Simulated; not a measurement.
**GaIr: response to strain**

GaIr is deformed so: equal xx and yy strain of +1 %. What stress and forces result, by LAPW, PAW and all-electron datasets made for the crystal?

Computed with an electronic-structure code (DFT PBEsol, scalar-relativistic, unless a step's input says otherwise).

### Step 1. The starting structure

It takes space group Pm-3m (No. 221, cubic). The conventional cell has a = 3.004 Å, b = 3.004 Å, c = 3.004 Å, α = 90.00°, β = 90.00°, γ = 90.00°. Around Ga (site symmetry m-3m) lie 8 Ir at 2.60 Å. Ir (site symmetry m-3m) has 8 Ga at 2.60 Å as nearest neighbours.

Coordinates:

```cif
data_structure
_symmetry_space_group_name_H-M 'P 1'
_symmetry_Int_Tables_number 1
_cell_length_a 3.0040
_cell_length_b 3.0040
_cell_length_c 3.0040
_cell_angle_alpha 90.000
_cell_angle_beta 90.000
_cell_angle_gamma 90.000
_cell_volume 27.11
loop_
_atom_site_label
_atom_site_type_symbol
_atom_site_fract_x
_atom_site_fract_y
_atom_site_fract_z
_atom_site_occupancy
Ga1 Ga 0.00000 0.00000 0.00000 1
Ir1 Ir 0.50000 0.50000 0.50000 1
```

Atoms are numbered in the order of the input: Ga1, Ir2.

### Step 2. The deformed structure

Space group Pm-3m before, P4/mmm after.

### Step 3. Full-potential LAPW

Input file input.yaml:

```yaml
crystal:
  lattice:
    - [3.03404, 0.0, 0.0]
    - [0.0, 3.03404, 0.0]
    - [0.0, 0.0, 3.004]
  atoms:
    - { symbol: Ga, position: [0.0, 0.0, 0.0] }
    - { symbol: Ir, position: [0.5, 0.5, 0.5] }
kpoints:
  mp_grid: { grid: [12, 12, 12] }
  band_path:
    path:
      - [0.0, 0.0, 0.0]
      - [0.0, 0.5, 0.0]
      - [0.5, 0.5, 0.0]
      - [0.0, 0.0, 0.0]
      - [0.0, 0.0, 0.5]
      - [0.0, 0.5, 0.5]
      - [0.5, 0.5, 0.5]
      - [0.0, 0.0, 0.5]
      - [0.0, 0.5, 0.0]
    npoints: 5
scf:
  occupations: { method: fermi_dirac, width: 0.05 }
hamiltonian:
  xc: pbesol
  pseudopotentials: { kind: all_electron, lapw: { basis_error: 0.00025 } }
output:
  forces: true
  stress: true
  eigenvalues: true
```

The run is started by

```sh
$ dft run input.yaml --threads 1 --pin off --max-ram 3072MiB --backend cpu --events-out ev --progress --plain --runs-dir out
```

Output, shortened:

```text
LAPW: plane waves up to 9.402 Å⁻¹, error target 2.5e-4 eV per atom; small_component_spin mean_spin; Ga in spheres of 1.278 Å, 21 of its electrons in bands, Dirac shells []; Ir in spheres of 1.341 Å, 47 of its electrons in bands, Dirac shells []
[...]
Pseudopotentials: kind: all_electron
Pseudopotential: Ga, LAPW, valence charge 21, Koelling and Harmon's equation, gaussian nucleus
Pseudopotential: Ir, LAPW, valence charge 47, Koelling and Harmon's equation, gaussian nucleus
Functional definition: PBEsol
[...]
Crystal: 2 atoms, lattice volume = 27.653 Å³
Basis set: ecut = 336.7834906945591 eV, 389 PW (Γ), exchange–correlation at level 2
Bands: 41, of which v1, the nominal top of the filled ones, is band 34 counted from 1 (33 counted from 0)
Symmetry: 16 space group operations
Space group: P4/mmm (ITA 123), of the structure as read, at distance tolerance 3.0e-5 Å
k-points: 196 of 1728
[...]
SCF iter   1: F=—  HF=-537750.835276 eV  |F-HF|=—  |Δ(HF+E_count)|=         —  Δρ=2.92e-2  dr2=3.52e-1  ethr=5.18e-4  ⟨swp⟩=2.7  Hψ=49312  notcnv=0
[...]
the basis was enlarged: its passes take 889.9 KiB over the memory plan, 1 of 1 planned eigensolver slots
[...]
SCF iter  10: F=-537750.569385 eV  HF=-537750.569385 eV  |F-HF|=3.98e-8  |Δ(HF+E_count)|=   2.07e-8  Δρ=1.35e-5  dr2=5.70e-8  ethr=5.16e-10  ⟨swp⟩=2.0  Hψ=23217  notcnv=0
[...]
the search or the solves at the SCF's close seem to have found levels that the self-consistency loop had missed (the run counts 1). By its estimate they hold under 1e-12 electrons; where the run keeps them, the occupations were computed again with them
NSCF: frozen V_eff on 41 k-points
SCF converged after 10 iterations
Free energy (F): -537750.569385 eV
[...]
E sigma→0 (E₀):  -537750.566697 eV
Entropy (-TS):   -0.005375 eV (-2.687 meV/atom)
Fermi energy:    25.021964 eV
[...]
--- Forces (eV/Å), atoms counted from 1 ---
  atom   1  Ga     0.00000000     0.00000000     0.00000000
  atom   2  Ir    -0.00000000     0.00000000     0.00000000
[...]
--- Stress (GPa, compression-positive) ---
       -1.382736       0.000000       0.000000
        0.000000      -1.382736       0.000000
        0.000000       0.000000      -0.027125
  P = ⅓ Tr σ = -0.9309 GPa (-9.309 kbar)
--- Band table (eV; the first three rows and the last of 196) ---
[...]
```

It took 87 s on 1 thread of Arm Neoverse V2, shared host; peak memory 0.98 GiB.

Result: pressure -0.93 GPa; no gap.

### Step 4. Frozen-core PAW

Input file input.yaml:

```yaml
crystal:
  lattice:
    - [3.03404, 0.0, 0.0]
    - [0.0, 3.03404, 0.0]
    - [0.0, 0.0, 3.004]
  atoms:
    - { symbol: Ga, position: [0.0, 0.0, 0.0] }
    - { symbol: Ir, position: [0.5, 0.5, 0.5] }
kpoints:
  mp_grid: { grid: [12, 12, 12] }
scf:
  occupations: { method: fermi_dirac, width: 0.05 }
hamiltonian:
  xc: pbesol
  pseudopotentials: { kind: paw }
output:
  forces: true
  stress: true
  eigenvalues: true
  efg: { contact_densities: true }
```

The run is started by

```sh
$ dft run input.yaml --threads 1 --pin off --max-ram 3072MiB --backend cpu --events-out ev --progress --plain --runs-dir out
```

Output, shortened:

```text
Ir: output.efg is read without spin–orbit coupling, which moves field gradients at and beside such atoms by some per cent and up to a factor of two; PAW files take it under magnetization.noncollinear and magnetization.spin_orbit
[...]
Pseudopotentials: kind: paw
Pseudopotential: Ga, paw, valence charge 13, recommended cutoff 420 eV (normal)
Pseudopotential: Ir, paw, valence charge 17, recommended cutoff 420 eV (normal)
[... 1 set-up line as earlier in the session ...]
[...]
Crystal: 2 atoms, lattice volume = 27.653 Å³
Basis set: ecut = 420 eV, 515 PW (Γ), exchange–correlation on 48×48×48 points (8 copies of the dense FFT grid, shifted against one another)
Bands: 19, of which v1, the nominal top of the filled ones, is band 15 counted from 1 (14 counted from 0)
[... 2 set-up lines as earlier in the session ...]
k-points: 196 of 1728
[...]
  atom   1  Ga     0.00000000     0.00000000     0.00000000
  atom   2  Ir     0.00000000     0.00000000     0.00000000
[...]
--- Stress (GPa, compression-positive) ---
       -1.433254       0.000000       0.000000
        0.000000      -1.433254       0.000000
        0.000000       0.000000      -0.077607
  P = ⅓ Tr σ = -0.9814 GPa (-9.814 kbar)
--- PAW observables at the nuclei: V_zz in 10²¹ V/m², potentials from the cell's mean, atoms counted from 1 ---
  atom   1  Ga V_zz =    +0.144046   η = 0.0000   by run symmetry: allowed
            electrostatic potential = -4145.901755 V   contact ρ = 187038.062482 e/Å³
  atom   2  Ir V_zz =    -2.219774   η = 0.0000   by run symmetry: allowed
            electrostatic potential = -15791.686446 V   contact ρ = 11151972.741232 e/Å³
--- Band table (eV; the first three rows and the last of 196) ---
  k-point 0: bands = ["-72.0729", "-28.9213", "-28.9213", "-28.9083", "4.8939", "4.9027", "5.1479", "5.1519", "5.1519", "7.5962", "15.2955", "15.3144", "18.9581", "19.0213", "19.0213", "24.1094", "24.1094", "24.4112", "29.6149"]
[...]
```

Run time: 6 s. Hardware: 1 thread of Arm Neoverse V2, shared host; peak memory 0.43 GiB.

This run gives: pressure -0.98 GPa; no gap; Vzz Ga1 0.14 (η = 0.00), Ir2 -2.22 (η = 0.00) (10²¹ V/m²).

### Step 5. Datasets made for this crystal

Changes to input.yaml since step 4:

```diff
@@ -14,3 +14,3 @@
   xc: pbesol
-  pseudopotentials: { kind: paw }
+  pseudopotentials: { kind: all_electron, datasets: crystal }
 output:
```

The run is started by

```sh
$ dft run input.yaml --threads 1 --pin off --max-ram 3072MiB --backend cpu --events-out ev --progress --plain --runs-dir out
```

Output, shortened:

```text
[...]
band count auto-derived: 20 (N_el = 30.0; filled up to band 15; 19 by the electrons, moments and atoms)
Ir: output.efg is read without spin–orbit coupling, which moves field gradients at and beside such atoms by some per cent and up to a factor of two; PAW files take it under magnetization.noncollinear and magnetization.spin_orbit
[...]
[... 1 set-up line as earlier in the session ...]
Pseudopotential: Ga, paw, valence charge 13, recommended cutoff 300 eV (normal), Koelling and Harmon's equation, gaussian nucleus
Pseudopotential: Ir, paw, valence charge 17, recommended cutoff 300 eV (normal), Koelling and Harmon's equation, gaussian nucleus
[... 1 set-up line as earlier in the session ...]
[...]
Crystal: 2 atoms, lattice volume = 27.653 Å³
Basis set: ecut = 300 eV, 341 PW (Γ), exchange–correlation on 36×36×36 points (8 copies of the dense FFT grid, shifted against one another)
[...]
  atom   1  Ga    -0.00000000    -0.00000000     0.00000000
  atom   2  Ir    -0.00000000    -0.00000000     0.00000000
[...]
--- Stress (GPa, compression-positive) ---
       -1.379709       0.000000       0.000000
        0.000000      -1.379709       0.000000
        0.000000       0.000000      -0.023874
  P = ⅓ Tr σ = -0.9278 GPa (-9.278 kbar)
--- PAW observables at the nuclei: V_zz in 10²¹ V/m², potentials from the cell's mean, atoms counted from 1 ---
  atom   1  Ga V_zz =    +0.145650   η = 0.0000   by run symmetry: allowed
            electrostatic potential = -4144.196270 V   contact ρ = 187106.068169 e/Å³
  atom   2  Ir V_zz =    -2.194424   η = 0.0000   by run symmetry: allowed
            electrostatic potential = -15788.695878 V   contact ρ = 11145607.219245 e/Å³
--- Band table (eV; the first three rows and the last of 196) ---
  k-point 0: bands = ["-67.5143", "-24.3564", "-24.3564", "-24.3436", "9.4686", "9.4771", "9.7228", "9.7271", "9.7271", "12.1684", "19.8667", "19.8855", "23.5280", "23.5910", "23.5910", "28.6816", "28.6816", "28.9836"]
[...]
```

It took 26 s on 1 thread of Arm Neoverse V2, shared host; peak memory 0.77 GiB.

This run gives: pressure -0.93 GPa; no gap; Vzz Ga1 0.15 (η = 0.00), Ir2 -2.19 (η = 0.00) (10²¹ V/m²).

### Step 6. Side by side

Stress (GPa, compression positive):

```csv
method,xx,yy,zz,yz,xz,xy
LAPW,-1.38,-1.38,-0.03,0.00,0.00,0.00
PAW,-1.43,-1.43,-0.08,0.00,0.00,0.00
crystal datasets,-1.38,-1.38,-0.02,0.00,0.00,0.00
```

| method | pressure (GPa) | Vzz Ga1 (10²¹ V/m²) | Vzz Ir2 (10²¹ V/m²) | SCF cycles, all passes |
| --- | --- | --- | --- | --- |
| LAPW | -0.93 | – | – | 10 |
| PAW | -0.98 | 0.14 | -2.22 | 6 |
| crystal datasets | -0.93 | 0.15 | -2.19 | 10 |

### Step 7. What came out

```
                                 quantity                                              value
                                 pressure  LAPW -0.93, PAW -0.98, crystal datasets -0.93 GPa
largest shear or deviatoric stress (LAPW)                                           0.90 GPa
```

In words: The largest part of the stress beyond the pressure is 0.90 GPa in size, in the zz component; the atoms are carried along and not relaxed. No run of the undeformed cell stands beside it, so the pressure holds what the given cell had before the change. PAW: stress within 0.05 GPa of LAPW. Crystal datasets: stress within 0.01 GPa of LAPW. Spin-orbit coupling is left out, though the cell holds Ir; in elements this heavy it can shift bands and gaps by tenths of an eV.
